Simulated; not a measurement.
# InGaAs2: O on a As site

What does O on a As site do to the electrons of InGaAs2 (R3m host)? The defect is relaxed in a supercell and its densities are compared with the perfect crystal's.

Computed with an electronic-structure code (DFT PBE, scalar-relativistic, plane waves, PAW, unless a step's input says otherwise).

### Step 1. The structure to begin with

Symmetry: R3m, No. 160, trigonal system. The conventional cell has a = 4.229 Å, b = 4.229 Å, c = 20.702 Å, α = 90.00°, β = 90.00°, γ = 120.00°. In (site symmetry 3m) is surrounded by 4 As at 2.62 to 2.68 Å. Ga (site symmetry 3m) is surrounded by 4 As at 2.48 to 2.56 Å. As (site symmetry 3m) is surrounded by 1 Ga at 2.48 Å and 3 In at 2.62 Å. Around As (site symmetry 3m) lie 3 Ga at 2.56 Å and 1 In at 2.68 Å.

Coordinates:

```xyz
64
Lattice="4.2288 7.3245 0.0000 0.0000 -2.4415 -13.8010 -12.6865 7.3245 0.0000" Properties=species:S:1:pos:R:3 pbc="T T T"
In   -8.4577   12.2076   -0.8655
In  -10.5721    8.5453   -0.8655
In   -6.3432    8.5453   -0.8655
In   -8.4577    7.3245   -7.7660
In   -8.4577    4.8830   -0.8655
In   -6.3432   10.9868   -7.7660
In   -4.2288    4.8830   -0.8655
In   -6.3432    3.6623   -7.7660
In   -2.1144    8.5453   -0.8655
In   -4.2288    7.3246   -7.7660
In   -2.1144    1.2208   -0.8655
In    0.0000    7.3245   -7.7660
In    0.0000    4.8830   -0.8655
In   -2.1144    3.6623   -7.7660
In    2.1144    3.6623   -7.7660
In    0.0000    0.0000   -7.7660
Ga   -8.4577   12.2076  -11.2177
Ga  -10.5721    8.5453  -11.2177
Ga   -6.3432    8.5453  -11.2177
Ga   -8.4577    9.7661   -4.3172
Ga   -8.4577    4.8830  -11.2177
Ga  -10.5721    6.1038   -4.3172
Ga   -4.2288    4.8830  -11.2177
Ga   -6.3432    6.1038   -4.3172
Ga   -2.1144    8.5453  -11.2177
Ga   -4.2288    9.7661   -4.3172
Ga   -2.1144    1.2208  -11.2177
Ga   -4.2288    2.4415   -4.3172
Ga    0.0000    4.8830  -11.2177
Ga   -2.1144    6.1038   -4.3172
Ga    2.1144    6.1038   -4.3172
Ga    0.0000    2.4415   -4.3172
As   -8.4577   12.2076  -13.7027
As  -10.5721    8.5453  -13.7027
As   -6.3432    8.5453  -13.7027
As   -8.4577    9.7661   -6.8022
As   -8.4577    4.8830  -13.7027
As  -10.5721    6.1038   -6.8022
As   -4.2288    4.8830  -13.7027
As   -6.3432    6.1038   -6.8022
As   -2.1144    8.5453  -13.7027
As   -4.2288    9.7661   -6.8022
As   -2.1144    1.2208  -13.7027
As   -4.2288    2.4415   -6.8022
As    0.0000    4.8830  -13.7027
As   -2.1144    6.1038   -6.8022
As    2.1144    6.1038   -6.8022
As    0.0000    2.4415   -6.8022
As   -8.4577   12.2076   -3.5413
As  -10.5721    8.5453   -3.5413
As   -6.3432    8.5453   -3.5413
As   -8.4577    7.3246  -10.4418
As   -8.4577    4.8830   -3.5413
As   -6.3432   10.9868  -10.4418
As   -4.2288    4.8830   -3.5413
As   -6.3432    3.6623  -10.4418
As   -2.1144    8.5453   -3.5413
As   -4.2288    7.3246  -10.4418
As   -2.1144    1.2208   -3.5413
As    0.0000    7.3246  -10.4418
As    0.0000    4.8830   -3.5413
As   -2.1144    3.6623  -10.4418
As    2.1144    3.6623  -10.4418
As    0.0000    0.0000  -10.4418
```

The runs take a perfect supercell of 64 atoms; the defect goes to fractional position (0.998, 0.993, 0.999).

### Step 2. The perfect supercell

input.yaml

```yaml
crystal:
  lattice:
    - [4.22883, 7.324548, 0.0]
    - [0.0, -2.441516, -13.801021]
    - [-12.68649, 7.324548, -1.0e-06]
  atoms:
    - { symbol: In, position: [0.765679, 0.062715, 0.921893] }
    - { symbol: In, position: [0.265679, 0.062715, 0.921893] }
    - { symbol: In, position: [0.515678, 0.062713, 0.671893] }
    - { symbol: In, position: [0.390678, 0.562713, 0.796893] }
    - { symbol: In, position: [0.015679, 0.062715, 0.671893] }
    - { symbol: In, position: [0.890679, 0.562715, 0.796893] }
    - { symbol: In, position: [0.265678, 0.062713, 0.421893] }
    - { symbol: In, position: [0.140678, 0.562713, 0.546893] }
    - { symbol: In, position: [0.765679, 0.062715, 0.421893] }
    - { symbol: In, position: [0.640679, 0.562715, 0.546893] }
    - { symbol: In, position: [0.015678, 0.062713, 0.171893] }
    - { symbol: In, position: [0.890678, 0.562713, 0.296893] }
    - { symbol: In, position: [0.515679, 0.062715, 0.171893] }
    - { symbol: In, position: [0.390679, 0.562715, 0.296893] }
    - { symbol: In, position: [0.640678, 0.562713, 0.046893] }
    - { symbol: In, position: [0.140679, 0.562715, 0.046893] }
    - { symbol: Ga, position: [0.953204, 0.812816, 0.984401] }
    - { symbol: Ga, position: [0.453204, 0.812815, 0.984401] }
    - { symbol: Ga, position: [0.703204, 0.812815, 0.734401] }
    - { symbol: Ga, position: [0.578204, 0.312816, 0.859401] }
    - { symbol: Ga, position: [0.203204, 0.812815, 0.734401] }
    - { symbol: Ga, position: [0.078204, 0.312816, 0.859401] }
    - { symbol: Ga, position: [0.453204, 0.812816, 0.484401] }
    - { symbol: Ga, position: [0.328204, 0.312816, 0.609401] }
    - { symbol: Ga, position: [0.953204, 0.812816, 0.484401] }
    - { symbol: Ga, position: [0.828204, 0.312816, 0.609401] }
    - { symbol: Ga, position: [0.203204, 0.812816, 0.234401] }
    - { symbol: Ga, position: [0.078204, 0.312816, 0.359401] }
    - { symbol: Ga, position: [0.703204, 0.812816, 0.234401] }
    - { symbol: Ga, position: [0.578204, 0.312816, 0.359401] }
    - { symbol: Ga, position: [0.828204, 0.312816, 0.109401] }
    - { symbol: Ga, position: [0.328204, 0.312816, 0.109401] }
    - { symbol: As, position: [0.998218, 0.992873, 0.999406] }
    - { symbol: As, position: [0.498218, 0.992873, 0.999406] }
    - { symbol: As, position: [0.748218, 0.992873, 0.749406] }
    - { symbol: As, position: [0.623218, 0.492873, 0.874406] }
    - { symbol: As, position: [0.248218, 0.992873, 0.749406] }
    - { symbol: As, position: [0.123218, 0.492873, 0.874406] }
    - { symbol: As, position: [0.498218, 0.992873, 0.499406] }
    - { symbol: As, position: [0.373218, 0.492873, 0.624406] }
    - { symbol: As, position: [0.998218, 0.992873, 0.499406] }
    - { symbol: As, position: [0.873218, 0.492873, 0.624406] }
    - { symbol: As, position: [0.248218, 0.992873, 0.249406] }
    - { symbol: As, position: [0.123218, 0.492873, 0.374406] }
    - { symbol: As, position: [0.748219, 0.992875, 0.249406] }
    - { symbol: As, position: [0.623219, 0.492875, 0.374406] }
    - { symbol: As, position: [0.873218, 0.492873, 0.124406] }
    - { symbol: As, position: [0.373218, 0.492873, 0.124406] }
    - { symbol: As, position: [0.814149, 0.256596, 0.93805] }
    - { symbol: As, position: [0.314149, 0.256596, 0.93805] }
    - { symbol: As, position: [0.564149, 0.256596, 0.68805] }
    - { symbol: As, position: [0.439149, 0.756596, 0.81305] }
    - { symbol: As, position: [0.064149, 0.256596, 0.68805] }
    - { symbol: As, position: [0.939149, 0.756596, 0.81305] }
    - { symbol: As, position: [0.314149, 0.256596, 0.43805] }
    - { symbol: As, position: [0.189149, 0.756596, 0.56305] }
    - { symbol: As, position: [0.814149, 0.256596, 0.43805] }
    - { symbol: As, position: [0.689149, 0.756596, 0.56305] }
    - { symbol: As, position: [0.064149, 0.256596, 0.18805] }
    - { symbol: As, position: [0.939149, 0.756596, 0.31305] }
    - { symbol: As, position: [0.564149, 0.256596, 0.18805] }
    - { symbol: As, position: [0.439149, 0.756596, 0.31305] }
    - { symbol: As, position: [0.689149, 0.756596, 0.06305] }
    - { symbol: As, position: [0.189149, 0.756596, 0.06305] }
basis:
  ecutwfc: 420
  fft_grid_basis: typed
kpoints:
  mp_grid: { grid: [2, 1, 1] }
hamiltonian:
  xc: pbe
  pseudopotentials: { kind: paw }
scf:
  occupations: { method: gaussian, width: 0.05 }
output:
  forces: true
  stress: false
  eigenvalues: true
  bader: false
  write_density: true
  volumetric_format: npy
```

On the command line:

```bash
dft run input.yaml --threads 8 --pin off --max-ram 16384MiB --backend cpu --events-out ev --progress --plain --runs-dir out
```

Standard output, shortened:

```text
Warning: the atoms were moved onto the symmetric positions of the space group found under crystal.symmetry.tolerance 1.0e-5 (fractional; no operation is sought that the atoms, as they stand in a round, miss by more than twice it, and no atom is moved by as much as it), and the run uses [...]
Warning: RAYON_NUM_THREADS=8 ignored (pool sized by the plan → 8); use --threads N
[...]
Pseudopotentials: kind: paw
Pseudopotential: In, paw, valence charge 13, recommended cutoff 420 eV (normal), In.paw
Pseudopotential: Ga, paw, valence charge 13, recommended cutoff 420 eV (normal), Ga.paw
Pseudopotential: As, paw, valence charge 15, recommended cutoff 420 eV (normal), As.paw
Functional definition: PBE
[...]
Crystal: 64 atoms, lattice volume = 1709.906 Å³
[...]
SCF iter   8: F=-305506.101417 eV  HF=-305506.101417 eV  |F-HF|=6.22e-8  |Δ(HF+E_count)|=   9.59e-8  Δρ=1.37e-6  dr2=8.50e-8  ethr=1.12e-11  ⟨swp⟩=10.0  Hψ=5078  notcnv=0
[...]
SCF converged after 8 iterations
Free energy (F): -305506.101417 eV
[...]
E sigma→0 (E₀):  -305506.086683 eV
Entropy (-TS):   -0.029468 eV (-0.460 meV/atom)
Fermi energy:    7.245600 eV
[...]
--- Forces (eV/Å), atoms counted from 1 ---
  atom   1  In     0.02539262    -0.00634389    -0.15949843
  atom   2  In     0.02539262    -0.00634389    -0.15949843
  atom   3  In     0.02539262    -0.00634389    -0.15949843
  atom   4  In     0.02539262    -0.00634389    -0.15949843
  atom   5  In     0.02539262    -0.00634389    -0.15949843
  atom   6  In     0.02539262    -0.00634389    -0.15949843
  atom   7  In     0.02539262    -0.00634389    -0.15949843
  atom   8  In     0.02539262    -0.00634389    -0.15949843
[...]
--- Band table (eV) ---
[...]
```

Wall time 24 s (8 threads of Intel Xeon Platinum 8488C (Sapphire Rapids), shared host); peak memory 8 GiB.

### Step 3. Relaxing the defect cell

Atoms within 3.2 Å of the site are nudged at random by about 0.03 Å, and the nearest get small starting moments, so that symmetry and spin can break.

input.yaml: that of step 2 with these lines changed.

```diff
@@ -6,4 +6,4 @@
   atoms:
-    - { symbol: In, position: [0.765679, 0.062715, 0.921893] }
-    - { symbol: In, position: [0.265679, 0.062715, 0.921893] }
+    - { symbol: In, position: [0.7682680628, 0.0630335013, 0.9228707248], spin: 0.5 }
+    - { symbol: In, position: [0.2673264485, 0.0647947591, 0.9230104735], spin: 0.5 }
     - { symbol: In, position: [0.515678, 0.062713, 0.671893] }
@@ -16,3 +16,3 @@
     - { symbol: In, position: [0.640679, 0.562715, 0.546893] }
-    - { symbol: In, position: [0.015678, 0.062713, 0.171893] }
+    - { symbol: In, position: [0.0097187959, 0.0601880102, 0.1715542726], spin: 0.5 }
     - { symbol: In, position: [0.890678, 0.562713, 0.296893] }
@@ -22,3 +22,3 @@
     - { symbol: In, position: [0.140679, 0.562715, 0.046893] }
-    - { symbol: Ga, position: [0.953204, 0.812816, 0.984401] }
+    - { symbol: Ga, position: [0.9506742706, 0.8124122459, 0.9855601592], spin: 0.5 }
     - { symbol: Ga, position: [0.453204, 0.812815, 0.984401] }
@@ -38,3 +38,3 @@
     - { symbol: Ga, position: [0.328204, 0.312816, 0.109401] }
-    - { symbol: As, position: [0.998218, 0.992873, 0.999406] }
+    - { symbol: O, position: [1.0042539312, 0.9949715268, 0.9994146184], spin: 0.5 }
     - { symbol: As, position: [0.498218, 0.992873, 0.999406] }
@@ -70,2 +70,4 @@
     - { symbol: As, position: [0.189149, 0.756596, 0.06305] }
+magnetization:
+  spin_polarized: true
 basis:
@@ -83,5 +85,10 @@
   stress: false
-  eigenvalues: true
+  eigenvalues: false
   bader: false
-  write_density: true
+  write_density: false
   volumetric_format: npy
+  populations: true
+relax:
+  adjacent_minimum: "off"
+  max_steps: 30
+  f_tol: 0.05
```

On the command line:

```bash
dft run input.yaml --threads 8 --pin off --max-ram 16384MiB --backend cpu --events-out ev --progress --plain --runs-dir out
```

Standard output:

```text
settings of this run that can trade accuracy for cost: output.eigenvalues: false. Do not mix this run's numbers with those of runs without the same settings; the input reference describes each key
Warning: RAYON_NUM_THREADS=8 ignored (pool sized by the plan → 8); use --threads N
Engine: dft, x86_64-unknown-linux-gnu
[... 3 set-up lines as earlier in the session ...]
Pseudopotential: O, paw, valence charge 6, recommended cutoff 420 eV (normal), O.paw
[... 2 set-up lines as earlier in the session ...]
  parameter kappa = 0.804
  parameter beta = 0.06672455060314922
  exchange = pbe_x(kappa = kappa, mu = beta*pi^2/3)
  correlation = pbe_c(beta = beta)
Crystal: 64 atoms, lattice volume = 1709.906 Å³
Basis set: ecut = 420 eV, 33435 PW (Γ), exchange–correlation on 120×192×200 points (8 copies of the dense FFT grid, shifted against one another)
Bands: 534, of which v1, the nominal top of the filled ones, is band 444 counted from 1 (443 counted from 0)
Symmetry: 1 space group operations
Space group: P1 (ITA 1), of the structure as read, at distance tolerance 1.2e-4 Å
Magnetic group: BNS 1.1 (UNI 1), of the structure as read, at distance tolerance 1.2e-4 Å
k-points: 2
Non-local potential: In, projectors of the file, l = 0: 2, l = 1: 2, l = 2: 2, l = 3: 2
Non-local potential: Ga, projectors of the file, l = 0: 2, l = 1: 2, l = 2: 3, l = 3: 1
Non-local potential: O, projectors of the file, l = 0: 2, l = 1: 2, l = 2: 1
Non-local potential: As, projectors of the file, l = 0: 2, l = 1: 2, l = 2: 3, l = 3: 1
PAW form: soft (Blöchl's): semilocal exchange-correlation on the pseudo side does not see the compensation charge
PAW one-centre angular grid: In, 590 points (default); XC on 64 Gauss nodes
PAW one-centre angular grid: Ga, 590 points (default); XC on 64 Gauss nodes
PAW one-centre angular grid: O, 110 points (default); XC on 64 Gauss nodes
PAW one-centre angular grid: As, 590 points (default); XC on 64 Gauss nodes
Initial density: superposition of atomic densities (chi_scale 0.1, normalization cell, long waves kept (reshape's long-wave potential 0.66 eV rms))
Starting moments: Σ|m| = 2.5 μB on 5 of 64 sites
Initial wavefunctions: pseudopotential atomic-orbital guess
Functional: x = pbe(κ = 0.804, μ = 0.2195149727645171), c = pbe(β = 0.06672455060314922)
SCF iter   1: F=—  HF=-301238.788663 eV  |F-HF|=—  |Δ(HF+E_count)|=         —  Δρ=4.21e-2 (↑4.21e-2 ↓3.63e-2)  dr2=3.34e2  dr2_m=1.09e0  M=0.665 μB ∫|m|=0.725 μB  β_m=0.30  ethr=3.10e-3  ⟨swp⟩=6.0  Hψ=8221  notcnv=0
preconditioner: auto → Kerker (q_TF=auto, 2.446 Å⁻¹)  [metal: Δε(μ)=0.037 eV  Ē_g=13.532 eV  σ=0.050 eV  W_gap=0.39  n_scr=426 (ndim 8)  ℏωp=21.6 eV  f_vac=0.014  D(μ)=18.49/eV (n_scr^D=76)]
spin=Collinear: Kerker preconditioning applied to the charge; magnetization (m = ρ↑ − ρ↓) channel mixes plain (no charge-response kernel on spin).
SCF iter   2: F=—  HF=-301224.526337 eV  |F-HF|=—  |Δ(HF+E_count)|=    1.43e1  Δρ=2.21e-2 (↑1.94e-2 ↓2.21e-2)  dr2=4.40e1  dr2_m=5.48e-1  M=0.000 μB ∫|m|=0.217 μB  β_m=0.30  ethr=3.10e-3  ⟨swp⟩=4.0  Hψ=4830  notcnv=0  defer=330
preconditioner: auto → Resta (q_TF=auto, 2.446 Å⁻¹)  ε∞=3.5  [insulator: Δε(μ)=0.794 eV  Ē_g=13.647 eV  σ=0.050 eV  W_gap=1.00  n_scr=426 (ndim 8)  ℏωp=21.6 eV  f_vac=0.017  D(μ)=0.00/eV (n_scr^D=0)  ε∞_Penn≈3.5]
spin=Collinear: Resta preconditioning applied to the charge; magnetization (m = ρ↑ − ρ↓) channel mixes plain (no charge-response kernel on spin).
SCF iter   3: F=—  HF=-301217.707109 eV  |F-HF|=—  |Δ(HF+E_count)|=    6.82e0  Δρ=1.12e-2 (↑1.05e-2 ↓1.12e-2)  dr2=1.12e1  dr2_m=2.63e-1  M=0.000 μB ∫|m|=0.224 μB  β_m=0.30  ethr=3.10e-3  ⟨swp⟩=2.8  Hψ=4093  notcnv=0  defer=336
[... 156 lines left out ...]
    - { symbol: As, position: [0.9976741557547347, 0.9915228896520202, 0.49876704683960327] }
    - { symbol: As, position: [0.8731639293161221, 0.49429711007314825, 0.6271386312011797] }
    - { symbol: As, position: [0.24392388710566698, 0.9926421618636466, 0.24459627385031407] }
    - { symbol: As, position: [0.12244307446412613, 0.4898856513687755, 0.3727208315823639] }
    - { symbol: As, position: [0.7529568135003144, 0.9932377360103942, 0.24481041651702737] }
    - { symbol: As, position: [0.6227400122543695, 0.4932720035188253, 0.37451883260630026] }
    - { symbol: As, position: [0.8733765099241877, 0.4939097769925077, 0.12416705288733457] }
    - { symbol: As, position: [0.37329493599514774, 0.4982102986073466, 0.1227840783991544] }
    - { symbol: As, position: [0.8179638407284054, 0.25057875504400506, 0.9402695957857342] }
    - { symbol: As, position: [0.3068573815364595, 0.2514385415157262, 0.9402206285347915] }
    - { symbol: As, position: [0.563842915646776, 0.2557991199499388, 0.6887692986638955] }
    - { symbol: As, position: [0.4395789291007316, 0.7548570586782424, 0.8136861046272112] }
    - { symbol: As, position: [0.06389685461738313, 0.25699500556511656, 0.6888239238210591] }
    - { symbol: As, position: [0.9402928575065044, 0.7617948616632129, 0.8174906839100596] }
    - { symbol: As, position: [0.31452114380660223, 0.2571462489185789, 0.4376135968022631] }
    - { symbol: As, position: [0.189441067375114, 0.7555220894926838, 0.5627772915487571] }
    - { symbol: As, position: [0.8141851045855828, 0.2584482722457219, 0.4385012311852225] }
    - { symbol: As, position: [0.6890643489625329, 0.7571915591194112, 0.5632238552482978] }
    - { symbol: As, position: [0.06395194419670387, 0.2533663364039165, 0.1830437837488664] }
    - { symbol: As, position: [0.93977047981918, 0.7579771163083754, 0.3125781709210466] }
    - { symbol: As, position: [0.5639488342132786, 0.25988133325930274, 0.18752537620508275] }
    - { symbol: As, position: [0.440017039760218, 0.7585364304861513, 0.3134566930677627] }
    - { symbol: As, position: [0.6963467222596544, 0.7642203208770468, 0.06177258826448073] }
    - { symbol: As, position: [0.18677485284453915, 0.7651119482543554, 0.06180695337400983] }
--- Löwdin populations: 64 sites ---
  site symbol       q [e]    m [muB]
     0     In     12.5839     0.0000
     1     In     12.5873     0.0000
     2     In     12.7284     0.0000
     3     In     12.7223    -0.0000
     4     In     12.7294     0.0000
     5     In     12.7238     0.0000
     6     In     12.7275     0.0000
     7     In     12.7232     0.0000
     8     In     12.7283     0.0000
     9     In     12.7239     0.0000
    10     In     12.5786    -0.0000
    11     In     12.7249     0.0000
    12     In     12.7385     0.0000
    13     In     12.7256     0.0000
    14     In     12.7244     0.0000
    15     In     12.7224     0.0000
    16     Ga     12.7172     0.0000
    17     Ga     12.9329     0.0000
    18     Ga     12.9284     0.0000
    19     Ga     12.9254    -0.0000
    20     Ga     12.9287     0.0000
    21     Ga     12.9276    -0.0000
    22     Ga     12.9229     0.0000
    23     Ga     12.9223    -0.0000
    24     Ga     12.9218     0.0000
    25     Ga     12.9225    -0.0000
    26     Ga     12.9278     0.0000
    27     Ga     12.9238    -0.0000
    28     Ga     12.9285     0.0000
    29     Ga     12.9218     0.0000
    30     Ga     12.9251    -0.0000
    31     Ga     12.9244    -0.0000
    32      O      6.6532    -0.0000
    33     As     15.1977     0.0000
    34     As     15.1946    -0.0000
    35     As     15.2016     0.0000
    36     As     15.1943    -0.0000
    37     As     15.2032     0.0000
    38     As     15.1877    -0.0000
    39     As     15.2009    -0.0000
    40     As     15.1981    -0.0000
    41     As     15.1991    -0.0000
    42     As     15.1948    -0.0000
    43     As     15.1998     0.0000
    44     As     15.1947    -0.0000
    45     As     15.1996    -0.0000
    46     As     15.2022    -0.0000
    47     As     15.1989    -0.0000
    48     As     15.0842     0.0000
    49     As     15.0819     0.0000
    50     As     15.0860     0.0000
    51     As     15.0879     0.0000
    52     As     15.0854    -0.0000
    53     As     15.0893    -0.0000
    54     As     15.0867    -0.0000
    55     As     15.0846    -0.0000
    56     As     15.0853     0.0000
    57     As     15.0855    -0.0000
    58     As     15.0836     0.0000
    59     As     15.0872    -0.0000
    60     As     15.0850    -0.0000
    61     As     15.0844    -0.0000
    62     As     15.0916    -0.0000
    63     As     15.0914    -0.0000
  spilling = 0.001359 (of n_electrons = 887.000000)
settings of this run that can trade accuracy for cost: output.eigenvalues: false. Do not mix this run's numbers with those of runs without the same settings; the input reference describes each key
```

Run time: 6.4 min. Hardware: 8 threads of Intel Xeon Platinum 8488C (Sapphire Rapids), shared host; peak memory 13 GiB.

```tsv
step	energy from step 1 (eV)	largest force component (eV/Å)
1	0.000	1.286
2	-0.677	0.469
3	-0.800	0.360
4	-0.827	0.264
5	-0.855	0.179
6	-0.862	0.156
7	-0.863	0.084
8	-0.865	0.017
```

(Continued in part 2 of 3.)
